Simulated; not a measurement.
# HfO2: Ta on a Hf site

Aim: put Ta on a Hf site into a supercell of HfO2 (P2_12_12 host), relax it, and see where its spin, its levels and any extra charge sit.

Program: an electronic-structure code. Level of theory: DFT PBE, scalar-relativistic, plane waves, PAW. These are calculated values, not measurements.

## 1. The system as given

It takes space group P2_12_12 (No. 18, orthorhombic). The conventional cell has a = 5.080 Å, b = 5.165 Å, c = 4.891 Å, α = 90.00°, β = 90.00°, γ = 90.00°. Around Hf (site symmetry 1) lie 7 O at 1.99 to 2.25 Å. Around O (site symmetry 2) lie 4 Hf at 2.16 to 2.18 Å. O (site symmetry 2) is surrounded by 4 Hf at 2.13 to 2.15 Å. O (site symmetry 1) has 3 Hf at 1.99 to 2.25 Å in its first shell of neighbours.

Coordinates:

```cif
data_structure
_symmetry_space_group_name_H-M 'P2_12_12'
_symmetry_Int_Tables_number 18
_cell_length_a 5.0803
_cell_length_b 5.1649
_cell_length_c 4.8909
_cell_angle_alpha 90.000
_cell_angle_beta 90.000
_cell_angle_gamma 90.000
_cell_volume 128.33
loop_
_atom_site_label
_atom_site_type_symbol
_atom_site_symmetry_multiplicity
_atom_site_Wyckoff_symbol
_atom_site_fract_x
_atom_site_fract_y
_atom_site_fract_z
_atom_site_occupancy
Hf1 Hf 4 c 0.27741 0.28180 0.72793 1
O1 O 2 a 0.50000 0.50000 0.42438 1
O2 O 2 b 0.50000 0.00000 0.51095 1
O3 O 4 c 0.31318 0.66365 0.89546 1
```

The runs take a perfect supercell of 48 atoms; the defect goes to fractional position (0.005, 0.003, 0.280).

## 2. The perfect supercell

input.yaml reads:

```yaml
crystal:
  lattice:
    - [-5.080319, 5.164867, 4.890884]
    - [5.080319, -5.164867, 4.890884]
    - [5.080319, 5.164867, -4.890884]
  atoms:
    - { symbol: Hf, position: [0.004866, 0.002671, 0.279604] }
    - { symbol: Hf, position: [0.504866, 0.502671, 0.279604] }
    - { symbol: Hf, position: [0.504866, 0.002671, 0.779604] }
    - { symbol: Hf, position: [0.004866, 0.502671, 0.779604] }
    - { symbol: Hf, position: [0.745134, 0.024739, 0.497805] }
    - { symbol: Hf, position: [0.245134, 0.524739, 0.497805] }
    - { symbol: Hf, position: [0.245134, 0.024739, 0.997805] }
    - { symbol: Hf, position: [0.745134, 0.524739, 0.997805] }
    - { symbol: Hf, position: [0.723066, 0.225261, 0.220396] }
    - { symbol: Hf, position: [0.223066, 0.725261, 0.220396] }
    - { symbol: Hf, position: [0.223066, 0.225261, 0.720396] }
    - { symbol: Hf, position: [0.723066, 0.725261, 0.720396] }
    - { symbol: Hf, position: [0.026934, 0.247329, 0.002195] }
    - { symbol: Hf, position: [0.526934, 0.747329, 0.002195] }
    - { symbol: Hf, position: [0.526934, 0.247329, 0.502195] }
    - { symbol: Hf, position: [0.026934, 0.747329, 0.502195] }
    - { symbol: O, position: [0.962188, 0.462188, 0.0] }
    - { symbol: O, position: [0.462188, 0.962188, 0.0] }
    - { symbol: O, position: [0.462188, 0.462188, 0.5] }
    - { symbol: O, position: [0.962188, 0.962188, 0.5] }
    - { symbol: O, position: [0.287812, 0.287812, 0.0] }
    - { symbol: O, position: [0.787812, 0.787812, 0.0] }
    - { symbol: O, position: [0.787812, 0.287812, 0.5] }
    - { symbol: O, position: [0.287812, 0.787812, 0.5] }
    - { symbol: O, position: [0.755473, 0.005473, 0.25] }
    - { symbol: O, position: [0.255473, 0.505473, 0.25] }
    - { symbol: O, position: [0.255473, 0.005473, 0.75] }
    - { symbol: O, position: [0.755473, 0.505473, 0.75] }
    - { symbol: O, position: [0.494527, 0.244527, 0.25] }
    - { symbol: O, position: [0.994527, 0.744527, 0.25] }
    - { symbol: O, position: [0.994527, 0.244527, 0.75] }
    - { symbol: O, position: [0.494527, 0.744527, 0.75] }
    - { symbol: O, position: [0.279557, 0.104325, 0.488417] }
    - { symbol: O, position: [0.779557, 0.604325, 0.488417] }
    - { symbol: O, position: [0.779557, 0.104325, 0.988417] }
    - { symbol: O, position: [0.279557, 0.604325, 0.988417] }
    - { symbol: O, position: [0.970443, 0.45886, 0.324768] }
    - { symbol: O, position: [0.470443, 0.95886, 0.324768] }
    - { symbol: O, position: [0.470443, 0.45886, 0.824768] }
    - { symbol: O, position: [0.970443, 0.95886, 0.824768] }
    - { symbol: O, position: [0.615908, 0.29114, 0.011583] }
    - { symbol: O, position: [0.115908, 0.79114, 0.011583] }
    - { symbol: O, position: [0.115908, 0.29114, 0.511583] }
    - { symbol: O, position: [0.615908, 0.79114, 0.511583] }
    - { symbol: O, position: [0.134092, 0.145675, 0.175232] }
    - { symbol: O, position: [0.634092, 0.645675, 0.175232] }
    - { symbol: O, position: [0.634092, 0.145675, 0.675232] }
    - { symbol: O, position: [0.134092, 0.645675, 0.675232] }
basis:
  ecutwfc: 420
  fft_grid_basis: typed
kpoints:
  mp_grid: { grid: [2, 2, 2] }
hamiltonian:
  xc: pbe
  pseudopotentials: { kind: paw }
scf:
  occupations: { method: gaussian, width: 0.05 }
output:
  forces: true
  stress: false
  eigenvalues: true
  bader: false
  write_density: true
  volumetric_format: npy
```

Started as:

```console
$ dft run input.yaml --threads 4 --pin off --max-ram 10240MiB --backend cpu --events-out ev --progress --plain --runs-dir out
```

What it wrote (excerpt; [...] marks lines left out):

```text
Warning: the atoms were moved onto the symmetric positions of the space group found under crystal.symmetry.tolerance 1.0e-5 (fractional; no operation is sought that the atoms, as they stand in a round, miss by more than twice it, and no atom is moved by as much as it), and the run uses [...]
Warning: RAYON_NUM_THREADS=4 ignored (pool sized by the plan → 4); use --threads N
[...]
Pseudopotentials: kind: paw
Pseudopotential: Hf, paw, valence charge 26, recommended cutoff 420 eV (normal), Hf.paw
Pseudopotential: O, paw, valence charge 6, recommended cutoff 420 eV (normal), O.paw
Functional definition: PBE
[...]
Crystal: 48 atoms, lattice volume = 513.331 Å³
Basis set: ecut = 420 eV, 10089 PW (Γ), exchange–correlation on 120×120×120 points (8 copies of the dense FFT grid, shifted against one another)
[...]
SCF iter   1: F=—  HF=-269781.994513 eV  |F-HF|=—  |Δ(HF+E_count)|=         —  Δρ=3.89e-3  dr2=3.76e-2  ethr=1.77e-3  ⟨swp⟩=5.0  Hψ=5600  notcnv=0  defer=134
[...]
SCF iter   9: F=-269781.996987 eV  HF=-269781.996987 eV  |F-HF|=7.04e-9  |Δ(HF+E_count)|=   5.51e-8  Δρ=1.66e-6  dr2=1.03e-8  ethr=1.64e-11  ⟨swp⟩=9.6  Hψ=7147  notcnv=0
[...]
SCF converged after 9 iterations
Free energy (F): -269781.996987 eV
[...]
E sigma→0 (E₀):  -269781.996987 eV
Fermi energy:    17.810033 eV
[...]
--- Forces (eV/Å), atoms counted from 1 ---
  atom   1  Hf    -0.06655761    -0.06320016     0.03881562
  atom   2  Hf    -0.06655761    -0.06320016     0.03881562
  atom   3  Hf    -0.06655761    -0.06320016     0.03881562
  atom   4  Hf    -0.06655761    -0.06320016     0.03881562
  atom   5  Hf    -0.06655761     0.06320016    -0.03881562
  atom   6  Hf    -0.06655761     0.06320016    -0.03881562
  atom   7  Hf    -0.06655761     0.06320016    -0.03881562
  atom   8  Hf    -0.06655761     0.06320016    -0.03881562
[...]
--- Band table (eV; the first three rows and the last of 5) ---
[...]
```

Run time: 41 s. Hardware: 4 threads of Arm Neoverse N1, shared host; peak memory 3.6 GiB.

## 3. Relaxing the defect cell

Atoms within 3.2 Å of the site are nudged at random by about 0.03 Å, and the nearest get small starting moments, so that symmetry and spin can break.

input.yaml: that of step 2 with these lines changed.

```diff
@@ -6,3 +6,3 @@
   atoms:
-    - { symbol: Hf, position: [0.004866, 0.002671, 0.279604] }
+    - { symbol: Ta, position: [0.0052197916, 0.0024219712, 0.2763826075], spin: 0.5 }
     - { symbol: Hf, position: [0.504866, 0.502671, 0.279604] }
@@ -16,3 +16,3 @@
     - { symbol: Hf, position: [0.223066, 0.725261, 0.220396] }
-    - { symbol: Hf, position: [0.223066, 0.225261, 0.720396] }
+    - { symbol: Hf, position: [0.2231399867, 0.2277939445, 0.724778842] }
     - { symbol: Hf, position: [0.723066, 0.725261, 0.720396] }
@@ -25,8 +25,8 @@
     - { symbol: O, position: [0.462188, 0.462188, 0.5] }
-    - { symbol: O, position: [0.962188, 0.962188, 0.5] }
+    - { symbol: O, position: [0.9568656968, 0.9532973284, 0.4938739241], spin: 0.5 }
     - { symbol: O, position: [0.287812, 0.287812, 0.0] }
-    - { symbol: O, position: [0.787812, 0.787812, 0.0] }
+    - { symbol: O, position: [0.7883399054, 0.7897163714, 0.0039746082], spin: 0.5 }
     - { symbol: O, position: [0.787812, 0.287812, 0.5] }
     - { symbol: O, position: [0.287812, 0.787812, 0.5] }
-    - { symbol: O, position: [0.755473, 0.005473, 0.25] }
+    - { symbol: O, position: [0.7491617933, 0.0039113395, 0.2488236988], spin: 0.5 }
     - { symbol: O, position: [0.255473, 0.505473, 0.25] }
@@ -35,6 +35,6 @@
     - { symbol: O, position: [0.494527, 0.244527, 0.25] }
-    - { symbol: O, position: [0.994527, 0.744527, 0.25] }
+    - { symbol: O, position: [0.9928695252, 0.7432581546, 0.2464131314], spin: 0.5 }
     - { symbol: O, position: [0.994527, 0.244527, 0.75] }
     - { symbol: O, position: [0.494527, 0.744527, 0.75] }
-    - { symbol: O, position: [0.279557, 0.104325, 0.488417] }
+    - { symbol: O, position: [0.2748948972, 0.1055804439, 0.481673052], spin: 0.5 }
     - { symbol: O, position: [0.779557, 0.604325, 0.488417] }
@@ -47,9 +47,11 @@
     - { symbol: O, position: [0.615908, 0.29114, 0.011583] }
-    - { symbol: O, position: [0.115908, 0.79114, 0.011583] }
-    - { symbol: O, position: [0.115908, 0.29114, 0.511583] }
+    - { symbol: O, position: [0.1170166019, 0.7886026143, 0.0139221845] }
+    - { symbol: O, position: [0.1121878073, 0.29100556, 0.5087718947] }
     - { symbol: O, position: [0.615908, 0.79114, 0.511583] }
-    - { symbol: O, position: [0.134092, 0.145675, 0.175232] }
-    - { symbol: O, position: [0.634092, 0.645675, 0.175232] }
+    - { symbol: O, position: [0.1311717746, 0.1396060438, 0.1743611675], spin: 0.5 }
+    - { symbol: O, position: [0.6407202688, 0.6501610152, 0.1780871846] }
     - { symbol: O, position: [0.634092, 0.145675, 0.675232] }
     - { symbol: O, position: [0.134092, 0.645675, 0.675232] }
+magnetization:
+  spin_polarized: true
 basis:
@@ -67,5 +69,10 @@
   stress: false
-  eigenvalues: true
+  eigenvalues: false
   bader: false
-  write_density: true
+  write_density: false
   volumetric_format: npy
+  populations: true
+relax:
+  adjacent_minimum: "off"
+  max_steps: 30
+  f_tol: 0.05
```

Started as:

```console
$ dft run input.yaml --threads 4 --pin off --max-ram 10240MiB --backend cpu --events-out ev --progress --plain --runs-dir out
```

What it wrote:

```text
settings of this run that can trade accuracy for cost: output.eigenvalues: false. Do not mix this run's numbers with those of runs without the same settings; the input reference describes each key
Warning: RAYON_NUM_THREADS=4 ignored (pool sized by the plan → 4); use --threads N
Engine: dft, aarch64-unknown-linux-gnu
Pseudopotentials: kind: paw
Pseudopotential: Ta, paw, valence charge 13, recommended cutoff 420 eV (normal), Ta.paw
Pseudopotential: Hf, paw, valence charge 26, recommended cutoff 420 eV (normal), Hf.paw
Pseudopotential: O, paw, valence charge 6, recommended cutoff 420 eV (normal), O.paw
Functional definition: PBE
  parameter kappa = 0.804
  parameter beta = 0.06672455060314922
  exchange = pbe_x(kappa = kappa, mu = beta*pi^2/3)
  correlation = pbe_c(beta = beta)
Crystal: 48 atoms, lattice volume = 513.331 Å³
Basis set: ecut = 420 eV, 10089 PW (Γ), exchange–correlation on 120×120×120 points (8 copies of the dense FFT grid, shifted against one another)
Bands: 360, of which v1, the nominal top of the filled ones, is band 298 counted from 1 (297 counted from 0)
Symmetry: 1 space group operations
Space group: P1 (ITA 1), of the structure as read, at distance tolerance 8.0e-5 Å
Magnetic group: BNS 1.1 (UNI 1), of the structure as read, at distance tolerance 8.0e-5 Å
k-points: 8
Non-local potential: Ta, projectors of the file, l = 0: 3, l = 1: 2, l = 2: 2, l = 3: 1
Non-local potential: Hf, projectors of the file, l = 0: 3, l = 1: 2, l = 2: 2, l = 3: 3
Non-local potential: O, projectors of the file, l = 0: 2, l = 1: 2, l = 2: 1
PAW form: soft (Blöchl's): semilocal exchange-correlation on the pseudo side does not see the compensation charge
PAW one-centre angular grid: Ta, 590 points (default); XC on 64 Gauss nodes
PAW one-centre angular grid: Hf, 590 points (default); XC on 64 Gauss nodes
PAW one-centre angular grid: O, 110 points (default); XC on 64 Gauss nodes
Initial density: superposition of atomic densities (chi_scale 0.1, normalization cell, long waves kept (reshape's long-wave potential 0.17 eV rms))
Starting moments: Σ|m| = 3.5 μB on 7 of 48 sites
Initial wavefunctions: pseudopotential atomic-orbital guess
Functional: x = pbe(κ = 0.804, μ = 0.2195149727645171), c = pbe(β = 0.06672455060314922)
SCF iter   1: F=—  HF=-263993.737353 eV  |F-HF|=—  |Δ(HF+E_count)|=         —  Δρ=5.47e-2 (↑5.47e-2 ↓4.48e-2)  dr2=6.55e1  dr2_m=8.32e-1  M=0.201 μB ∫|m|=1.002 μB  β_m=0.30  ethr=3.10e-3  ⟨swp⟩=5.1  Hψ=21423  notcnv=0  defer=302
Mixer restart at iter 1: flushing history
preconditioner: auto → Kerker (q_TF=auto, 2.796 Å⁻¹)  [metal: Δε(μ)=0.013 eV  Ē_g=18.993 eV  σ=0.050 eV  W_gap=0.15  n_scr=192 (ndim 8)  ℏωp=38.9 eV  f_vac=0.000  D(μ)=17.12/eV (n_scr^D=136)]
spin=Collinear: Kerker preconditioning applied to the charge; magnetization (m = ρ↑ − ρ↓) channel mixes plain (no charge-response kernel on spin).
SCF iter   2: F=—  HF=-263986.569284 eV  |F-HF|=—  |Δ(HF+E_count)|=    7.17e0  Δρ=3.54e-2 (↑3.54e-2 ↓3.08e-2)  dr2=3.24e1  dr2_m=5.12e-1  M=0.196 μB ∫|m|=0.691 μB  β_m=0.53  ethr=3.10e-3  ⟨swp⟩=3.0  Hψ=11050  notcnv=0  defer=872
SCF iter   3: F=—  HF=-263988.312600 eV  |F-HF|=—  |Δ(HF+E_count)|=    1.74e0  Δρ=1.44e-2 (↑1.28e-2 ↓1.44e-2)  dr2=6.43e0  dr2_m=5.18e-2  M=0.186 μB ∫|m|=0.292 μB  β_m=0.57  ethr=3.10e-3  ⟨swp⟩=2.5  Hψ=7435  notcnv=0  defer=872
SCF iter   4: F=—  HF=-263988.884653 eV  |F-HF|=—  |Δ(HF+E_count)|=   5.72e-1  Δρ=5.78e-3 (↑5.78e-3 ↓5.64e-3)  dr2=7.89e-1  dr2_m=2.47e-3  M=0.069 μB ∫|m|=0.139 μB  β_m=0.63  ethr=1.08e-3  ⟨swp⟩=3.0  Hψ=11578  notcnv=0  defer=874
SCF iter   5: F=—  HF=-263989.125361 eV  |F-HF|=—  |Δ(HF+E_count)|=   2.41e-1  Δρ=3.96e-3 (↑3.96e-3 ↓3.58e-3)  dr2=3.15e-1  dr2_m=1.91e-2  M=0.076 μB ∫|m|=0.417 μB  β_m=0.82  ethr=1.33e-4  ⟨swp⟩=2.0  Hψ=9878  notcnv=0  defer=874
SCF iter   6: F=—  HF=-263989.211960 eV  |F-HF|=—  |Δ(HF+E_count)|=   8.66e-2  Δρ=1.69e-3 (↑1.69e-3 ↓1.55e-3)  dr2=8.84e-2  dr2_m=1.40e-3  M=0.150 μB ∫|m|=0.603 μB  β_m=0.86  ethr=5.29e-5  ⟨swp⟩=3.0  Hψ=10744  notcnv=0  defer=874
[... 119 lines left out ...]
    - { symbol: O, position: [0.46043241703721244, 0.45967529072339025, 0.5001131935216333] }
    - { symbol: O, position: [0.9628402200005617, 0.9608390200252728, 0.49889238530048097] }
    - { symbol: O, position: [0.28788357345731674, 0.2899519931703233, 0.0036664850209063796] }
    - { symbol: O, position: [0.7978529965184841, 0.7947725884081415, 0.007836107073847744] }
    - { symbol: O, position: [0.7872108915923028, 0.2870617066569359, 0.4966744740397293] }
    - { symbol: O, position: [0.2887582190599105, 0.7894973708674697, 0.49780988828570416] }
    - { symbol: O, position: [0.7620250727570312, 0.005999389660586163, 0.24863356526399494] }
    - { symbol: O, position: [0.2572417530677444, 0.5100390417470178, 0.25032432445657105] }
    - { symbol: O, position: [0.2520511858046408, 0.002761339096268939, 0.7520287389158862] }
    - { symbol: O, position: [0.7506775452538796, 0.5012474977332424, 0.7480369648537679] }
    - { symbol: O, position: [0.49465299417266606, 0.24649902735889587, 0.25017030233100856] }
    - { symbol: O, position: [0.9934223585959042, 0.7458888607440096, 0.25047306511931894] }
    - { symbol: O, position: [0.9929987890959726, 0.24354993211635623, 0.7488779848980534] }
    - { symbol: O, position: [0.49635091964495714, 0.744496889294581, 0.7503732360987372] }
    - { symbol: O, position: [0.27769996267436964, 0.10311438680935547, 0.49422031003415284] }
    - { symbol: O, position: [0.7826439830031172, 0.6051068615511471, 0.49474211669470014] }
    - { symbol: O, position: [0.7752234580020494, 0.10199195173229185, 0.9860528596469795] }
    - { symbol: O, position: [0.277815792978433, 0.6008594001760161, 0.9863768548315486] }
    - { symbol: O, position: [0.9693570981165327, 0.45750667428991376, 0.31903485027439576] }
    - { symbol: O, position: [0.4726550639199172, 0.9582384083928246, 0.31902537027996514] }
    - { symbol: O, position: [0.47086101608345154, 0.462604151341796, 0.8256047802562474] }
    - { symbol: O, position: [0.97119092631088, 0.9660778677326154, 0.8289164869134569] }
    - { symbol: O, position: [0.6100990887027631, 0.28871335761813344, 0.007931869568832128] }
    - { symbol: O, position: [0.1045046461632283, 0.7776695991580508, -0.008767048978420622] }
    - { symbol: O, position: [0.11435868566250876, 0.2851672260195175, 0.5085171401671761] }
    - { symbol: O, position: [0.616182900949198, 0.7906312505072729, 0.5133122050401167] }
    - { symbol: O, position: [0.12896900646033876, 0.15226766131537003, 0.1833301717178628] }
    - { symbol: O, position: [0.6364830776767659, 0.6489594175073294, 0.1785774073857372] }
    - { symbol: O, position: [0.6338527212838008, 0.14362497413482578, 0.6722758380980333] }
    - { symbol: O, position: [0.13860968535527268, 0.6404330285855528, 0.6702876810437686] }
--- Löwdin populations: 48 sites ---
  site symbol       q [e]    m [muB]
     0     Ta     11.4328     0.5661
     1     Hf     24.6005     0.0076
     2     Hf     24.5963     0.0041
     3     Hf     24.6041     0.0166
     4     Hf     24.5974     0.0124
     5     Hf     24.5937     0.0078
     6     Hf     24.6074     0.0485
     7     Hf     24.6047     0.0138
     8     Hf     24.6004     0.0101
     9     Hf     24.6270     0.0873
    10     Hf     24.6042     0.0263
    11     Hf     24.5940     0.0099
    12     Hf     24.6007     0.0151
    13     Hf     24.6001     0.0068
    14     Hf     24.6086     0.0427
    15     Hf     24.6035     0.0148
    16      O      6.6562    -0.0001
    17      O      6.6613     0.0009
    18      O      6.6634    -0.0001
    19      O      6.6664     0.0010
    20      O      6.6583     0.0019
    21      O      6.6756     0.0008
    22      O      6.6592     0.0002
    23      O      6.6647    -0.0003
    24      O      6.6396     0.0130
    25      O      6.6220     0.0037
    26      O      6.6228     0.0018
    27      O      6.6185     0.0005
    28      O      6.6205     0.0007
    29      O      6.6155    -0.0005
    30      O      6.6197     0.0017
    31      O      6.6203     0.0001
    32      O      6.6610     0.0024
    33      O      6.6729     0.0001
    34      O      6.6640     0.0001
    35      O      6.6711    -0.0002
    36      O      6.6738     0.0002
    37      O      6.6692     0.0059
    38      O      6.6669     0.0005
    39      O      6.6673     0.0003
    40      O      6.6733    -0.0002
    41      O      6.6539     0.0174
    42      O      6.6804     0.0035
    43      O      6.6671     0.0006
    44      O      6.6644     0.0186
    45      O      6.6722     0.0001
    46      O      6.6708     0.0005
    47      O      6.6637     0.0000
  spilling = 0.002602 (of n_electrons = 595.000000)
settings of this run that can trade accuracy for cost: output.eigenvalues: false. Do not mix this run's numbers with those of runs without the same settings; the input reference describes each key
```

Wall time 26 min (4 threads of Arm Neoverse N1, shared host); peak memory 4.7 GiB.

```csv
step,energy from step 1 (eV),largest force component (eV/Å)
1,0.000,1.017
2,-0.233,0.351
3,-0.294,0.149
4,-0.198,0.885
5,-0.329,0.144
6,-0.331,0.117
7,-0.335,0.021
8,-0.335,0.021
```

(Part 1 of 3 ends here.)
